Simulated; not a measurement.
**TaN: response to strain**

TaN is deformed so: equal xy, yz and zx engineering shear strains of -2 %. What stress and forces result, by LAPW, PAW and all-electron datasets made for the crystal?

Computed with an electronic-structure code (DFT LDA, scalar-relativistic, unless a step's input says otherwise).

### Step 1. Starting point

Symmetry: P6/mmm, No. 191, hexagonal system. Conventional cell: a = 5.185 Å, b = 5.185 Å, c = 2.908 Å, α = 90.00°, β = 90.00°, γ = 120.00°. Ta (site symmetry 6/mmm) is surrounded by 6 N at 2.59 Å and 2 Ta at 2.91 Å. Ta (site symmetry -6m2) is surrounded by 6 N at 2.09 Å. N (site symmetry mmm) has 6 Ta at 2.09 to 2.59 Å as nearest neighbours.

As a file:

```
CELL_PARAMETERS angstrom
5.18500 0.00000 0.00000
-2.59250 4.49034 0.00000
0.00000 0.00000 2.90800
ATOMIC_POSITIONS crystal
Ta 0.00000 0.00000 0.00000
Ta 0.33333 0.66667 0.50000
Ta 0.66667 0.33333 0.50000
N 0.50000 0.00000 0.00000
N 0.50000 0.50000 0.00000
N 0.00000 0.50000 0.00000
```

Atoms are numbered in the order of the input: Ta1, Ta2, Ta3, N4, N5, N6.

### Step 2. The deformed structure

Space group P6/mmm before, P-1 after.

### Step 3. LAPW, all electrons

Contents of input.yaml:

```yaml
crystal:
  lattice:
    - [5.1849992558, -0.0518499926, -0.0518499926]
    - [-2.6374030386, 4.5162660704, -0.0189784145]
    - [-0.02908, -0.02908, 2.908]
  atoms:
    - { symbol: Ta, position: [0.0, 0.0, 0.0] }
    - { symbol: Ta, position: [0.3333333333, 0.6666666667, 0.5] }
    - { symbol: Ta, position: [0.6666666667, 0.3333333333, 0.5] }
    - { symbol: "N", position: [0.5, 0.0, 0.0] }
    - { symbol: "N", position: [0.5, 0.5, 0.0] }
    - { symbol: "N", position: [0.0, 0.5, 0.0] }
kpoints:
  mp_grid: { grid: [5, 5, 8] }
  band_path:
    path:
      - [0.0, 0.0, 0.0]
      - [0.0, 0.0, 0.5]
      - [-0.5, 0.5, 0.0]
      - [0.0, 0.0, 0.0]
      - [0.0, -0.5, 0.0]
      - [-0.5, 0.0, 0.5]
      - [0.0, 0.0, 0.0]
      - [-0.5, 0.0, 0.0]
      - [0.0, -0.5, 0.5]
    npoints: 5
scf:
  occupations: { method: fermi_dirac, width: 0.03 }
hamiltonian:
  xc: lda
  pseudopotentials: { kind: all_electron, lapw: { basis_error: 0.0005 } }
output:
  forces: true
  stress: true
  eigenvalues: true
```

The run is started by

```sh
$ dft run input.yaml --threads 2 --pin off --max-ram 8192MiB --backend cpu --events-out ev --progress --plain --runs-dir out
```

Output, shortened:

```text
LAPW: plane waves up to 10.930 Å⁻¹, error target 5.0e-4 eV per atom; small_component_spin mean_spin; N in spheres of 0.859 Å, 7 of its electrons in bands, Dirac shells []; Ta in spheres of 1.190 Å, 45 of its electrons in bands, Dirac shells []
[...]
Pseudopotentials: kind: all_electron
Pseudopotential: Ta, LAPW, valence charge 45, Koelling and Harmon's equation, gaussian nucleus
Pseudopotential: N, LAPW, valence charge 7, Koelling and Harmon's equation, gaussian nucleus
Functional definition: SPW92
[...]
Crystal: 6 atoms, lattice volume = 67.685 Å³
Basis set: ecut = 455.15573937850974 eV, 1497 PW (Γ), FFT grids on a1+a2, −a1, a3, exchange–correlation at level 2
Bands: 94, of which v1, the nominal top of the filled ones, is band 78 counted from 1 (77 counted from 0)
Symmetry: 2 space group operations
Space group: P-1 (ITA 2), of the structure as read, at distance tolerance 4.1e-5 Å
k-points: 101 of 200
[...]
SCF iter   1: F=—  HF=-1277411.393008 eV  |F-HF|=—  |Δ(HF+E_count)|=         —  Δρ=1.48e-1  dr2=1.88e1  ethr=1.20e-2  ⟨swp⟩=2.0  Hψ=58524  notcnv=0
[...]
the basis was enlarged: its passes take 1.3 MiB over the memory plan, 2 of 2 planned eigensolver slots
[...]
SCF iter  13: F=-1277404.602726 eV  HF=-1277404.602726 eV  |F-HF|=4.19e-9  |Δ(HF+E_count)|=   2.96e-8  Δρ=2.63e-6  dr2=4.11e-9  ethr=3.52e-11  ⟨swp⟩=2.8  Hψ=28518  notcnv=0
[...]
NSCF: frozen V_eff on 41 k-points
SCF converged after 13 iterations
Free energy (F): -1277404.602726 eV
[...]
E sigma→0 (E₀):  -1277404.601141 eV
Entropy (-TS):   -0.003170 eV (-0.528 meV/atom)
Fermi energy:    24.297835 eV
[...]
--- Forces (eV/Å), atoms counted from 1 ---
  atom   1  Ta     0.00000000     0.00000000     0.00000000
  atom   2  Ta     0.29502864     0.00007894     0.02823025
  atom   3  Ta    -0.29502864    -0.00007894    -0.02823025
  atom   4  N      0.00000000     0.00000000     0.00000000
  atom   5  N      0.00000000     0.00000000     0.00000000
  atom   6  N      0.00000000     0.00000000     0.00000000
[...]
--- Stress (GPa, compression-positive) ---
       -3.580296       2.415368       4.104138
        2.415368      -3.375967       4.094651
        4.104138       4.094651      -6.191558
  P = ⅓ Tr σ = -4.3826 GPa (-43.826 kbar)
--- Band table (eV; the first three rows and the last of 101) ---
[...]
```

Run time: 5.3 min. Hardware: 2 threads of Intel Xeon Platinum 8375C at 2.90GHz (Ice Lake), shared host; peak memory 2.1 GiB.

Read from it: pressure -4.38 GPa; no gap; largest force 0.296 eV/Å.

### Step 4. PAW with frozen cores

input.yaml, as its differences from that of step 3:

```diff
@@ -14,14 +14,2 @@
   mp_grid: { grid: [5, 5, 8] }
-  band_path:
-    path:
-      - [0.0, 0.0, 0.0]
-      - [0.0, 0.0, 0.5]
-      - [-0.5, 0.5, 0.0]
-      - [0.0, 0.0, 0.0]
-      - [0.0, -0.5, 0.0]
-      - [-0.5, 0.0, 0.5]
-      - [0.0, 0.0, 0.0]
-      - [-0.5, 0.0, 0.0]
-      - [0.0, -0.5, 0.5]
-    npoints: 5
 scf:
@@ -30,3 +18,3 @@
   xc: lda
-  pseudopotentials: { kind: all_electron, lapw: { basis_error: 0.0005 } }
+  pseudopotentials: { kind: paw }
 output:
@@ -35 +23,6 @@
   eigenvalues: true
+  efg: { contact_densities: true }
+  write_density: true
+  write_potential: true
+  elf: true
+  volumetric_format: npy
```

The run is started by

```sh
$ dft run input.yaml --threads 2 --pin off --max-ram 8192MiB --backend cpu --events-out ev --progress --plain --runs-dir out
```

Output:

```text
Ta: output.efg is read without spin–orbit coupling, which moves field gradients at and beside such atoms by some per cent and up to a factor of two; PAW files take it under magnetization.noncollinear and magnetization.spin_orbit
Engine: dft
Pseudopotentials: kind: paw
Pseudopotential: Ta, paw, valence charge 13, recommended cutoff 420 eV (normal)
Pseudopotential: N, paw, valence charge 5, recommended cutoff 420 eV (normal)
[... 1 set-up line as earlier in the session ...]
  exchange = slater_x
  correlation = pw_c
Crystal: 6 atoms, lattice volume = 67.685 Å³
Basis set: ecut = 420 eV, 1299 PW (Γ)
Bands: 33, of which v1, the nominal top of the filled ones, is band 27 counted from 1 (26 counted from 0)
[... 2 set-up lines as earlier in the session ...]
k-points: 101 of 200
Non-local potential: Ta, projectors of the file, l = 0: 3, l = 1: 2, l = 2: 2, l = 3: 1
Non-local potential: N, projectors of the file, l = 0: 2, l = 1: 2, l = 2: 1
PAW form: soft (Blöchl's): semilocal exchange-correlation on the pseudo side does not see the compensation charge
PAW frozen core: Ta, regenerated for the run's functional, and the local potential with it (the file was generated under x = pbe(κ = 0.804, μ = 0.2195149727645171), c = pbe(β = 0.06672455060314922))
PAW frozen core: N, regenerated for the run's functional, and the local potential with it (the file was generated under x = pbe(κ = 0.804, μ = 0.2195149727645171), c = pbe(β = 0.06672455060314922))
PAW one-centre angular grid: Ta, 590 points (default); XC on 64 Gauss nodes
PAW one-centre angular grid: N, 110 points (default); XC on 64 Gauss nodes
Initial density: superposition of atomic densities (neutral atoms: chi_scale 0, normalization atom), corrected by the library's trained network
Initial wavefunctions: pseudopotential atomic-orbital guess
Functional: x = slater, c = lda
SCF iter   1: F=—  HF=-30175.014737 eV  |F-HF|=—  |Δ(HF+E_count)|=         —  Δρ=1.11e-2  dr2=1.44e-1  ethr=1.77e-3  ⟨swp⟩=5.9  Hψ=13877  notcnv=0
preconditioner: auto → Kerker (q_TF=auto, 2.627 Å⁻¹)  [metal: Δε(μ)=0.027 eV  Ē_g=9.187 eV  σ=0.030 eV  W_gap=0.21  n_scr=26 (ndim 8)  ℏωp=24.7 eV  f_vac=0.000  D(μ)=1.14/eV (n_scr^D=6)]
SCF iter   2: F=—  HF=-30174.992923 eV  |F-HF|=—  |Δ(HF+E_count)|=   2.18e-2  Δρ=4.54e-3  dr2=1.28e-2  ethr=2.66e-4  ⟨swp⟩=2.0  Hψ=4597  notcnv=0  defer=92
SCF iter   3: F=—  HF=-30174.990114 eV  |F-HF|=—  |Δ(HF+E_count)|=   2.81e-3  Δρ=1.94e-3  dr2=2.52e-3  ethr=2.36e-5  ⟨swp⟩=2.0  Hψ=3663  notcnv=0  defer=108
SCF iter   4: F=—  HF=-30174.989467 eV  |F-HF|=—  |Δ(HF+E_count)|=   6.47e-4  Δρ=5.19e-4  dr2=1.55e-4  ethr=4.66e-6  ⟨swp⟩=2.0  Hψ=4469  notcnv=0  defer=108
SCF iter   5: F=—  HF=-30174.989427 eV  |F-HF|=—  |Δ(HF+E_count)|=   4.02e-5  Δρ=1.54e-4  dr2=9.31e-6  ethr=2.87e-7  ⟨swp⟩=2.0  Hψ=4677  notcnv=0  defer=108
SCF iter   6: F=—  HF=-30174.989425 eV  |F-HF|=—  |Δ(HF+E_count)|=   1.19e-6  Δρ=2.03e-5  dr2=3.14e-7  ethr=1.72e-8  ⟨swp⟩=2.9  Hψ=5639  notcnv=0  defer=108
SCF iter   7: F=-30174.989425 eV  HF=-30174.989425 eV  |F-HF|=1.65e-9  |Δ(HF+E_count)|=   3.32e-8  Δρ=2.59e-6  dr2=3.57e-9  ethr=1.85e-10  ⟨swp⟩=13.5  Hψ=22792  notcnv=0
SCF 1 converged in 7 iterations: F = -30174.989425 eV  dr2 = 3.57e-9
SCF converged after 7 iterations
Free energy (F): -30174.989425 eV
Harris-Foulkes:  -30174.989425 eV  (|F-HF|=1.65e-9)
Internal energy: -30174.986259 eV  (E = F + TS)
E sigma→0 (E₀):  -30174.987842 eV
Entropy (-TS):   -0.003167 eV (-0.528 meV/atom)
Fermi energy:    19.319703 eV
--- Per-component energies (eV) ---
  E_band       = -229.014744
  E_kinetic    = 1498.797852
  E_local      = -2083.052459  (includes V_loc(G=0)·N_el)
  E_nonlocal   = 201.853419
  E_hartree    = 706.891657
  E_xc         = -832.102935
  E_vxc        = -844.324247  (∫ρ·V_xc dr)
  E_paw        = -24802.081100  (= ΣΔE_a)
  E_vpaw       = -416.074325  (= ΣTr[D̂ρ^β])
  E_aug_tail   = 0.000811  (compensation charges beyond the density's cutoff)
  E_ewald      = -4866.310344
  E_core_change = 1.016840  (= ΣΔE_core)
  E_smearing   = -0.003167  (= −TS)
  E_closure    = 0.000000  (closes the sum)
  Σ components = -30174.989425   (vs F -30174.989425, Δ=0.00e0)
--- Forces (eV/Å), atoms counted from 1 ---
  atom   1  Ta     0.00000000     0.00000000     0.00000000
  atom   2  Ta     0.29724806     0.00007772     0.02841750
  atom   3  Ta    -0.29724806    -0.00007772    -0.02841750
  atom   4  N      0.00000000     0.00000000     0.00000000
  atom   5  N      0.00000000     0.00000000     0.00000000
  atom   6  N      0.00000000     0.00000000     0.00000000
  max |Σ_I F_I| component: 0.00e0 eV/Å
--- Stress (GPa, compression-positive) ---
       -3.568363       2.421895       4.134521
        2.421895      -3.365929       4.124622
        4.134521       4.124622      -6.063098
  P = ⅓ Tr σ = -4.3325 GPa (-43.325 kbar)
--- PAW observables at the nuclei: V_zz in 10²¹ V/m², potentials from the cell's mean, atoms counted from 1 ---
  atom   1  Ta V_zz =   -45.394820   η = 0.0916   by run symmetry: allowed
            electrostatic potential = -14499.401024 V   contact ρ = 8123623.472708 e/Å³
  atom   2  Ta V_zz =   -39.420620   η = 0.0584   by run symmetry: allowed
            electrostatic potential = -14499.824463 V   contact ρ = 8123676.901895 e/Å³
  atom   3  Ta V_zz =   -39.420620   η = 0.0584   by run symmetry: allowed
            electrostatic potential = -14499.824463 V   contact ρ = 8123676.901895 e/Å³
  atom   4  N  V_zz =    +2.989989   η = 0.8162   by run symmetry: allowed
            electrostatic potential = -528.737777 V   contact ρ = 1390.944667 e/Å³
  atom   5  N  V_zz =    +2.911087   η = 0.7687   by run symmetry: allowed
            electrostatic potential = -528.708979 V   contact ρ = 1390.883799 e/Å³
  atom   6  N  V_zz =    +3.051238   η = 0.8528   by run symmetry: allowed
            electrostatic potential = -528.766889 V   contact ρ = 1391.020393 e/Å³
--- Band table (eV; the first three rows and the last of 101) ---
  k-point 0: bands = ["-49.8520", "-49.8029", "-49.4946", "-16.7877", "-16.7698", "-16.3857", "-16.3780", "-16.1821", "-16.0452", "-16.0426", "-16.0260", "-15.2808", "1.0497", "4.3457", "4.4108", "9.0214", "12.0378", "12.2109", "13.0532", "13.1545", "13.7461", "16.1480", "16.2509", "16.3631", "16.8238", "17.2218", "17.8783", "18.1734", "20.0649", "20.0825", "20.5238", "21.4690", "21.5442"]
  k-point 1: bands = ["-49.8450", "-49.7961", "-49.4891", "-16.7645", "-16.7470", "-16.3618", "-16.3584", "-16.3245", "-16.1750", "-16.0420", "-16.0240", "-15.3804", "1.4042", "4.1809", "4.2353", "9.5933", "12.0482", "12.2074", "12.9480", "13.0456", "13.5874", "15.4815", "15.5752", "16.1423", "16.8909", "17.8834", "18.2350", "18.5022", "20.0101", "20.0282", "20.6971", "21.7208", "21.7545"]
  k-point 2: bands = ["-49.8279", "-49.7795", "-49.4758", "-16.7081", "-16.6914", "-16.6716", "-16.4834", "-16.3006", "-16.2878", "-16.0375", "-16.0230", "-15.6145", "2.3170", "3.7886", "3.8203", "11.0908", "11.8648", "11.9773", "12.4506", "12.8186", "12.9019", "14.7232", "14.8238", "17.0775", "17.3003", "18.5440", "18.5762", "19.0112", "19.2196", "19.6126", "21.1554", "22.2952", "22.3417"]
  k-point 100: bands = ["-49.8336", "-49.8072", "-49.4894", "-16.8014", "-16.6932", "-16.3914", "-16.3045", "-16.2693", "-16.2135", "-16.0815", "-16.0489", "-15.3802", "1.9829", "3.4349", "4.2418", "10.7000", "11.0045", "12.4063", "12.9365", "13.5143", "13.6029", "13.8619", "14.6413", "15.5584", "16.5107", "18.4189", "18.9068", "20.3151", "20.3694", "20.7305", "21.3731", "21.8133", "21.8783"]
```

Wall time 13 s (2 threads of Intel Xeon Platinum 8375C at 2.90GHz (Ice Lake), shared host); peak memory 0.57 GiB.

In short: pressure -4.33 GPa; no gap; largest force 0.299 eV/Å; Vzz Ta1 -45.4 (η = 0.09), Ta2 -39.4 (η = 0.06), N4 2.99 (η = 0.82), N5 2.91 (η = 0.77) (10²¹ V/m²).

Density in a lattice plane of the grid's cell (edges 5.19 and 5.23 Å, at 0.000 of the third edge), which holds Ta and N.

Ten even steps from ' ' (0.19 e/Å³) to '@' (4.41 e/Å³):
```
@@@@##--        ..--**%%##++--..      ..==%%@@@@
%%**--          ..--++++==::..        ..==##@@@@
--..            ..::::::..            ..--==++++
                  ....                  ........
                                                
                                                
..::::::..            ....::::....              
==++++--::..        ..--==++==--..          ..::
##%%##==::        ..--**%%##**--..        ..--++
##%%**--..      ..--**%%%%%%**--..      ..--**%%
##++--..        ..--**##%%**--..        ::==##%%
==::..          ..--==++==--..        ..::--++++
..              ....::::....            ..::::::
                                                
                                                
  ........                  ....                
--++++==--..            ..::::::..            ..
%%@@@@##==..        ..::==++++--..          --**
@@@@@@%%==..      ..--++##%%**--..        --##@@
**%%@@**::      ..::++######++::..      ::**@@%%
```
Columns run along the first of these edges and rows up along the second, over one cell in 24 and 20 even steps from the bottom left corner. Atoms in the plane (fractional): Ta at (0.00, 0.00), N at (0.50, 0.00), N at (0.50, 0.50), N at (0.00, 0.50).

ELF in the same plane.

Values, 12 rows by 12 columns:
```
0.59 0.62 0.13 0.34 0.75 0.68 0.66 0.73 0.34 0.13 0.64 0.61
0.46 0.13 0.12 0.27 0.65 0.78 0.64 0.28 0.13 0.12 0.46 0.63
0.18 0.33 0.26 0.17 0.30 0.30 0.18 0.28 0.34 0.17 0.12 0.12
0.70 0.76 0.66 0.31 0.17 0.29 0.67 0.76 0.70 0.36 0.13 0.33
0.60 0.69 0.79 0.32 0.31 0.78 0.67 0.62 0.74 0.29 0.28 0.73
0.04 0.67 0.64 0.19 0.64 0.67 0.04 0.67 0.64 0.19 0.64 0.67
0.60 0.73 0.28 0.29 0.74 0.62 0.67 0.78 0.31 0.32 0.79 0.69
0.70 0.33 0.13 0.36 0.70 0.76 0.67 0.29 0.17 0.31 0.66 0.76
0.18 0.12 0.12 0.17 0.34 0.28 0.18 0.30 0.30 0.17 0.26 0.33
0.46 0.63 0.46 0.12 0.13 0.28 0.64 0.78 0.65 0.27 0.12 0.13
0.59 0.61 0.64 0.13 0.34 0.73 0.66 0.68 0.75 0.34 0.13 0.62
0.00 0.59 0.47 0.18 0.68 0.60 0.00 0.60 0.68 0.18 0.47 0.59
```
Columns run along the first of these edges and rows up along the second, over one cell in 12 and 12 even steps from the bottom left corner. Atoms in the plane (fractional): Ta at (0.00, 0.00), N at (0.50, 0.00), N at (0.50, 0.50), N at (0.00, 0.50).

Both are smooth fields of the valence electrons: close to the nuclei they are not physical.

The highest ELF values outside the cores: 0.83 in the shell around N, 0.7 Å from N; 0.56 between the atoms, 1.7 Å from Ta.

(Continued in part 2 of 2.)
